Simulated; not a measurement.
# CH5InO2: single points with varied inputs

Aim: run CH5InO2 under a spread of inputs, and see what each costs and gives.

The runs use an electronic-structure code, Gaussian basis; the settings change from run to run.

## (1) The geometry

The geometry comes from an earlier relaxation with PBE0-D4 in a triple-zeta def2 set; it is a stationary point, not always the lowest conformer. In takes a core potential in def2 sets; no spin-orbit term is included.

SMILES `O[CH2][InH][OH]`, 9 atoms, charge 0, spin multiplicity 1.

Atoms are counted from 1 here; the program's logs count them from 0.

Bond lengths: O1–C2 1.403 Å, O1–H5 0.969 Å, C2–In3 2.160 Å, C2–H6 1.093 Å, C2–H7 1.099 Å, In3–O4 2.019 Å, In3–H8 1.705 Å, O4–H9 0.957 Å. Angles: C2–O1–H5 109.0°, O1–C2–In3 108.1°, O1–C2–H6 109.4°, O1–C2–H7 112.1°, In3–C2–H6 111.5°, In3–C2–H7 108.4°, H6–C2–H7 107.4°, C2–In3–O4 91.8°, C2–In3–H8 152.3°, O4–In3–H8 115.9°, In3–O4–H9 120.2°.

## (2) PBE0-DH/def2-TZVPP

This run has finite nuclei.

Contents of in.yaml:

```yaml
crystal:
  periodic: [false, false, false]
  atoms:
    - {symbol: O, position_ang: [0.932213, 1.390926, -0.422271]}
    - {symbol: C, position_ang: [0.052817, 1.139391, 0.641814]}
    - {symbol: In, position_ang: [-0.496954, -0.948973, 0.578436]}
    - {symbol: O, position_ang: [0.114427, -1.116949, -1.338526]}
    - {symbol: H, position_ang: [0.796306, 0.721106, -1.108901]}
    - {symbol: H, position_ang: [0.542105, 1.395570, 1.584556]}
    - {symbol: H, position_ang: [-0.863273, 1.742037, 0.572830]}
    - {symbol: H, position_ang: [-1.147453, -2.361577, 1.278095]}
    - {symbol: H, position_ang: [0.069811, -1.961530, -1.786033]}
basis:
  gaussian: {orbitals: def2-TZVPP, nuclear_model: gaussian}
hamiltonian: {xc: {name: PBE0-DH}}
```

Launch:

```bash
$ dft run in.yaml --threads 4 --pin off --events-out ev --progress --plain --max-ram 10444MiB
```

Standard output:

```text
Functional definition: PBE0-DH
  name "PBE0-DH"
  cite "Brémond & Adamo, J. Chem. Phys. 135, 024106 (2011) doi:10.1063/1.3604569"
  cite "Perdew, Burke & Ernzerhof, Phys. Rev. Lett. 77, 3865 (1996) doi:10.1103/PhysRevLett.77.3865"
  parameter a = 1/2
  parameter c = 1/8
  exchange = (1 - a)*pbe_x + a*exact_x
  correlation = (1 - c)*pbe_c + c*(mp2_os + mp2_ss)
1470 factors; integrals over basis functions are off by at most 1.0e-3 eV
mean field evaluation 1: about -10368.3861 eV, gradient 6.7e1 eV
mean field evaluation 2: about -10368.4538 eV, gradient 6.7e1 eV
mean field evaluation 4: about -10376.3778 eV, gradient 1.2e1 eV
mean field evaluation 8: about -10376.6631 eV, gradient 9.0e-1 eV
mean field evaluation 16: about -10376.6647 eV, gradient 4.2e-4 eV
mean field -10376.66473591 eV, -381.3353954888 hartree, gradient 8.8e-6 eV, S^2 0.000000; 0 other end points of the search recorded, 0 dependent functions left out
7 core orbitals not correlated: weight in the atoms' cores, before any rotation towards them, 1.000 or more for the frozen orbitals, at most 0.000 for the correlated occupied ones
reference -10376.66476154 eV, -381.3353964306 hartree; 17, 17 occupied and 189, 189 virtual orbitals, 1470 factors
second order -31.75094673 eV of doubles, -0.00000000 eV of singles
Total energy: -10380.63362988 eV, -381.4812496519 hartree
```

Wall time 4.3 s (4 threads of Arm Neoverse V1, shared host); peak memory 0.53 GiB.

## (3) B3LYP/def2-SVPD

This run has charge +1, multiplicity 2, restricted open-shell orbitals, D3(BJ) with three-body dispersion.

Changes to in.yaml since step 2:

```diff
@@ -13,3 +13,6 @@
 basis:
-  gaussian: {orbitals: def2-TZVPP, nuclear_model: gaussian}
-hamiltonian: {xc: {name: PBE0-DH}}
+  gaussian: {orbitals: def2-SVPD}
+total_charge: 1
+magnetization: {spin_polarized: false, initial_magnetization: 1}
+hamiltonian: {xc: {name: B3LYP}, dispersion: d3bjatm}
+output: {forces: true}
```

The command is unchanged.

Standard output:

```text
Functional definition: B3LYP
  name "B3LYP"
  cite "Stephens, Devlin, Chabalowski & Frisch, J. Phys. Chem. 98, 11623 (1994) doi:10.1021/j100096a001"
  cite "Becke, Phys. Rev. A 38, 3098 (1988) doi:10.1103/PhysRevA.38.3098"
  cite "Lee, Yang & Parr, Phys. Rev. B 37, 785 (1988) doi:10.1103/PhysRevB.37.785"
  cite "Vosko, Wilk & Nusair, Can. J. Phys. 58, 1200 (1980) doi:10.1139/p80-159"
  parameter a0 = 0.2
  parameter ax = 0.72
  parameter ac = 0.81
  exchange = (1 - a0 - ax)*slater_x + ax*b88_x + a0*exact_x
  correlation = (1 - ac)*vwn_rpa_c + ac*lyp_c
1466 factors; integrals over basis functions are off by at most 1.1e-3 eV
mean field evaluation 1: about -10342.8378 eV, gradient 1.2e2 eV
mean field evaluation 2: about -10342.9101 eV, gradient 1.2e2 eV
mean field evaluation 4: about -10369.9380 eV, gradient 3.9e1 eV
mean field evaluation 8: about -10374.8221 eV, gradient 6.5e0 eV
mean field evaluation 16: about -10374.9600 eV, gradient 7.1e-2 eV
mean field evaluation 32: about -10374.9152 eV, gradient 3.0e0 eV
mean field evaluation 64: about -10343.1197 eV, gradient 6.8e1 eV
mean field -10374.95998537 eV, -381.2727470619 hartree, gradient 3.7e-5 eV, S^2 0.750000; 8 other end points of the search recorded, 0 dependent functions left out
the calculation of the forces begins
reference -10374.96026874 eV, -381.2727574754 hartree; 24, 23 occupied and 114, 115 virtual orbitals, 1466 factors
Total energy: -10375.23582223 eV, -381.2828838793 hartree
Atom 0 at     0.932213     1.390926    -0.422271 Å, force    -0.728278    -1.040842     2.584139 eV/Å
Atom 1 at     0.052817     1.139391     0.641814 Å, force     2.212438     2.898514    -0.930802 eV/Å
Atom 2 at    -0.496954    -0.948973     0.578436 Å, force    -0.743876    -2.264521    -0.117522 eV/Å
Atom 3 at     0.114427    -1.116949    -1.338526 Å, force     0.443410     1.269583     0.243729 eV/Å
Atom 4 at     0.796306     0.721106    -1.108901 Å, force    -0.421155    -0.289817    -1.656592 eV/Å
Atom 5 at     0.542105     1.395570     1.584556 Å, force     0.235061     0.015174     0.203510 eV/Å
Atom 6 at    -0.863273     1.742037     0.572830 Å, force    -0.917803    -0.517298    -0.419551 eV/Å
Atom 7 at    -1.147453    -2.361577     1.278095 Å, force    -0.008739     0.302719     0.388383 eV/Å
Atom 8 at     0.069811    -1.961530    -1.786033 Å, force    -0.071057    -0.373511    -0.295294 eV/Å
Dipole moment:    -0.193872     0.224122     0.379799 e Å
```

Run time: 9 s. Hardware: 4 threads of Arm Neoverse V1, shared host; peak memory 0.51 GiB.

Largest force 3.763 eV/Å.

## (4) r2SCAN/def2-SVP

This run has a grid of angular degree 23, a point charge of 0.50 e beside it, rVV10 dispersion.

Changes to in.yaml since step 3:

```diff
@@ -13,6 +13,4 @@
 basis:
-  gaussian: {orbitals: def2-SVPD}
-total_charge: 1
-magnetization: {spin_polarized: false, initial_magnetization: 1}
-hamiltonian: {xc: {name: B3LYP}, dispersion: d3bjatm}
+  gaussian: {orbitals: def2-SVP, final_grid: {core_spheres: 8, valence_spheres: 7, degree: 23}, point_charges: [{charge: 0.50, position_ang: [5.259, -0.383, -0.831]}]}
+hamiltonian: {xc: {name: r2SCAN}, dispersion: rvv10}
 output: {forces: true}
```

Launched as before.

Standard output:

```text
Functional definition: r2SCAN+rVV10
  name "r2SCAN+rVV10"
  cite "Furness, Kaplan, Ning, Perdew & Sun, J. Phys. Chem. Lett. 11, 8208 (2020) doi:10.1021/acs.jpclett.0c02405"
  cite "Furness, Kaplan, Ning, Perdew & Sun, J. Phys. Chem. Lett. 11, 9248 (2020) doi:10.1021/acs.jpclett.0c03077"
  cite "Vydrov & Van Voorhis, J. Chem. Phys. 133, 244103 (2010) doi:10.1063/1.3521275"
  cite "Sabatini, Gorni & de Gironcoli, Phys. Rev. B 87, 041108(R) (2013) doi:10.1103/PhysRevB.87.041108"
  cite "Ning et al., Phys. Rev. B 106, 075422 (2022) doi:10.1103/PhysRevB.106.075422"
  parent "r2scan"
  parameter k0 = 0.174
  parameter k1 = 0.065
  parameter a1 = 4.9479
  exchange = r2scan_x(k0 = k0, k1 = k1, a1 = a1)
  correlation = r2scan_c + rvv10(11.95, 0.0093)
1050 factors; their error is unknown
mean field evaluation 1: about -10367.1378 eV, gradient 7.5e1 eV
mean field evaluation 2: about -10256.0495 eV, gradient 2.0e2 eV
mean field evaluation 4: about -10377.9241 eV, gradient 2.1e1 eV
mean field evaluation 8: about -10378.9236 eV, gradient 1.8e-1 eV
mean field evaluation 16: about -10378.8936 eV, gradient 1.3e-4 eV
mean field -10378.89356390 eV, -381.4173034067 hartree, gradient 3.5e-5 eV, S^2 0.000000; 0 other end points of the search recorded, 0 dependent functions left out
the calculation of the forces begins
reference -10378.89357940 eV, -381.4173039762 hartree; 24, 24 occupied and 69, 69 virtual orbitals, 1050 factors
Total energy: -10378.89357940 eV, -381.4173039762 hartree
Atom 0 at     0.932213     1.390926    -0.422271 Å, force     0.343326     0.090321     0.110310 eV/Å
Atom 1 at     0.052817     1.139391     0.641814 Å, force     0.230625    -0.009065    -0.375407 eV/Å
Atom 2 at    -0.496954    -0.948973     0.578436 Å, force    -0.246022    -0.135982     0.285836 eV/Å
Atom 3 at     0.114427    -1.116949    -1.338526 Å, force     0.299307     0.433563    -0.023989 eV/Å
Atom 4 at     0.796306     0.721106    -1.108901 Å, force    -0.247945    -0.221012    -0.211903 eV/Å
Atom 5 at     0.542105     1.395570     1.584556 Å, force     0.095768     0.100230     0.358112 eV/Å
Atom 6 at    -0.863273     1.742037     0.572830 Å, force    -0.336106     0.149421     0.044553 eV/Å
Atom 7 at    -1.147453    -2.361577     1.278095 Å, force    -0.023739    -0.098000     0.025369 eV/Å
Atom 8 at     0.069811    -1.961530    -1.786033 Å, force    -0.075775    -0.345612    -0.203412 eV/Å
Dipole moment:    -0.415704    -0.437905     0.307076 e Å
```

Wall time 2.4 s (4 threads of Arm Neoverse V1, shared host).

Largest force 0.527 eV/Å, dipole 3.25 D.

## (5) B3LYP5/ANO-RCC-VTZP

Set apart from the defaults: a point charge of 0.50 e beside it, the search for lower states set to full.

Changes to in.yaml since step 4:

```diff
@@ -13,4 +13,5 @@
 basis:
-  gaussian: {orbitals: def2-SVP, final_grid: {core_spheres: 8, valence_spheres: 7, degree: 23}, point_charges: [{charge: 0.50, position_ang: [5.259, -0.383, -0.831]}]}
-hamiltonian: {xc: {name: r2SCAN}, dispersion: rvv10}
+  gaussian: {orbitals: ANO-RCC-VTZP, point_charges: [{charge: 0.50, position_ang: [3.434, 0.743, -0.822]}]}
+hamiltonian: {xc: {name: B3LYP5}}
+scf: {lower_state_search: full}
 output: {forces: true}
```

Same command.

Standard output:

```text
Functional definition: B3LYP5
  name "B3LYP5"
  cite "Stephens, Devlin, Chabalowski & Frisch, J. Phys. Chem. 98, 11623 (1994) doi:10.1021/j100096a001"
  cite "Becke, Phys. Rev. A 38, 3098 (1988) doi:10.1103/PhysRevA.38.3098"
  cite "Lee, Yang & Parr, Phys. Rev. B 37, 785 (1988) doi:10.1103/PhysRevB.37.785"
  cite "Vosko, Wilk & Nusair, Can. J. Phys. 58, 1200 (1980) doi:10.1139/p80-159"
  parameter a0 = 0.2
  parameter ax = 0.72
  parameter ac = 0.81
  exchange = (1 - a0 - ax)*slater_x + ax*b88_x + a0*exact_x
  correlation = (1 - ac)*vwn5_c + ac*lyp_c
1677 factors; their error is unknown
mean field evaluation 1: about -165225.9635 eV, gradient 8.8e1 eV
mean field evaluation 2: about -165121.5137 eV, gradient 2.2e2 eV
mean field evaluation 4: about -165239.5978 eV, gradient 2.0e1 eV
mean field evaluation 8: about -165240.3821 eV, gradient 2.0e-1 eV
mean field evaluation 16: about -165240.4694 eV, gradient 4.2e-3 eV
mean field evaluation 32: about -165199.3034 eV, gradient 4.6e1 eV
mean field -165240.46939175 eV, -6072.4752461340 hartree, gradient 1.2e-5 eV, S^2 0.000000; 2 other end points of the search recorded, 0 dependent functions left out
the calculation of the forces begins
reference -165240.46973738 eV, -6072.4752588355 hartree; 38, 38 occupied and 190, 190 virtual orbitals, 1677 factors
Total energy: -165240.46973738 eV, -6072.4752588355 hartree
Relativity: scalar
Atom 0 at     0.932213     1.390926    -0.422271 Å, force     0.952930     0.051950    -0.664551 eV/Å
Atom 1 at     0.052817     1.139391     0.641814 Å, force    -0.410396     0.104528     0.787853 eV/Å
Atom 2 at    -0.496954    -0.948973     0.578436 Å, force    -0.425083    -0.353477     0.456236 eV/Å
Atom 3 at     0.114427    -1.116949    -1.338526 Å, force     0.335059     0.107487    -0.243197 eV/Å
Atom 4 at     0.796306     0.721106    -1.108901 Å, force    -0.252568     0.006761    -0.119606 eV/Å
Atom 5 at     0.542105     1.395570     1.584556 Å, force    -0.055548     0.017441    -0.105305 eV/Å
Atom 6 at    -0.863273     1.742037     0.572830 Å, force     0.180361    -0.026193    -0.055593 eV/Å
Atom 7 at    -1.147453    -2.361577     1.278095 Å, force     0.018238     0.027417    -0.004257 eV/Å
Atom 8 at     0.069811    -1.961530    -1.786033 Å, force    -0.022641    -0.070416    -0.110372 eV/Å
Dipole moment:    -0.614726    -0.503398     0.494259 e Å
```

It took 15 s on 4 threads of Arm Neoverse V1, shared host; peak memory 1.1 GiB.

Largest force 1.163 eV/Å, dipole 4.49 D.

## (6) PBE0-DH/x2c-TZVPPall

Set apart from the defaults: charge +1, multiplicity 2, high accuracy.

Changes to in.yaml since step 5:

```diff
@@ -13,5 +13,6 @@
 basis:
-  gaussian: {orbitals: ANO-RCC-VTZP, point_charges: [{charge: 0.50, position_ang: [3.434, 0.743, -0.822]}]}
-hamiltonian: {xc: {name: B3LYP5}}
-scf: {lower_state_search: full}
-output: {forces: true}
+  gaussian: {orbitals: x2c-TZVPPall}
+total_charge: 1
+magnetization: {spin_polarized: true, initial_magnetization: 1}
+hamiltonian: {xc: {name: PBE0-DH}}
+accuracy: high
```

Same command.

Standard output:

```text
Functional definition: PBE0-DH
  name "PBE0-DH"
  cite "Brémond & Adamo, J. Chem. Phys. 135, 024106 (2011) doi:10.1063/1.3604569"
  cite "Perdew, Burke & Ernzerhof, Phys. Rev. Lett. 77, 3865 (1996) doi:10.1103/PhysRevLett.77.3865"
  parameter a = 1/2
  parameter c = 1/8
  exchange = (1 - a)*pbe_x + a*exact_x
  correlation = (1 - c)*pbe_c + c*(mp2_os + mp2_ss)
4057 factors; integrals over basis functions are off by at most 4.1e-8 eV
mean field evaluation 1: about -165193.6385 eV, gradient 7.3e1 eV
mean field evaluation 2: about -165193.7314 eV, gradient 7.3e1 eV
mean field evaluation 4: about -165212.8718 eV, gradient 1.9e1 eV
mean field evaluation 8: about -165215.7721 eV, gradient 1.6e0 eV
mean field evaluation 16: about -165215.8803 eV, gradient 1.1e-1 eV
mean field evaluation 32: about -165215.8811 eV, gradient 6.9e-5 eV
mean field evaluation 64: about -165184.9349 eV, gradient 4.7e1 eV
mean field -165215.88111018 eV, -6071.5716434529 hartree, gradient 5.1e-8 eV, S^2 0.759633; 3 other end points of the search recorded, 0 dependent functions left out
21 core orbitals not correlated: weight in the atoms' cores, before any rotation towards them, 1.000 or more for the frozen orbitals, at most 0.000 for the correlated occupied ones
reference -165215.88111227 eV, -6071.5716435296 hartree; 17, 16 occupied and 185, 186 virtual orbitals, 4057 factors
second order -31.64382428 eV of doubles, -0.00000000 eV of singles
Total energy: -165219.83659031 eV, -6071.7170046662 hartree
Relativity: scalar
```

Wall time 45 s (4 threads of Arm Neoverse V1, shared host); peak memory 2 GiB.

⟨S²⟩ 0.760.

(Continued in part 2 of 2.)
